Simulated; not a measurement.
TaCo:

```
Ta Co
1.0
     3.06840    0.00000    0.00000
     0.00000    3.06840    0.00000
     0.00000    0.00000    3.06840
Ta Co
1 1
Direct
  0.00000 0.00000 0.00000
  0.50000 0.50000 0.50000
```

The cell comes from a database or a generator and needn't be the stable form of this composition.

* Program: an electronic-structure code
* Task: relaxation of cell and atoms
* Functional: PBEsol
* Potentials or basis: all-electron LAPW, scalar-relativistic
* Basis error allowed: 0.001 eV/atom
* k mesh: 9 × 9 × 9
* Occupations: fermi-dirac, width 0.05 eV
* Spin: collinear spin, ferromagnetic start
* Starting moments: [0.0, 2.0] μB

At the start: volume 14.44 Å³/atom.

**Question.** How do energy, volume and symmetry change on relaxing?

**Answer.** Over 5 steps the energy falls by 7.4 meV/atom and the volume is 14.04 Å³/atom (-2.8 %); space group Pm-3m (No. 221, to 0.05 Å); moment 1.63 μB per cell.

Step by step:
```csv
step,energy change (eV),largest force (eV/Å),volume (Å³)
1,0.0000,0.0000,28.89
2,-0.0076,0.0000,27.52
3,-0.0149,0.0000,28.07
4,-0.0149,0.0000,28.08
5,-0.0149,0.0000,28.08
```

Final structure:
```cif
data_structure
_symmetry_space_group_name_H-M 'P 1'
_symmetry_Int_Tables_number 1
_cell_length_a 3.0396
_cell_length_b 3.0396
_cell_length_c 3.0396
_cell_angle_alpha 90.000
_cell_angle_beta 90.000
_cell_angle_gamma 90.000
_cell_volume 28.08
loop_
_atom_site_label
_atom_site_type_symbol
_atom_site_fract_x
_atom_site_fract_y
_atom_site_fract_z
_atom_site_occupancy
Ta1 Ta 0.00000 0.00000 0.00000 1
Co1 Co 0.50000 0.50000 0.50000 1
```

Run time: the PBEsol cell relaxation behind this (2 atoms in its input) took 24 s of wall time on 2 threads of AMD EPYC 9R45 (Zen 5), with a peak memory of 0.56 GiB. Launch command: `dft run input.yaml --threads 2 --pin off --max-ram 6144MiB --backend cpu --events-out ev --progress --plain --runs-dir out`. The host was shared, and the program was a development build.
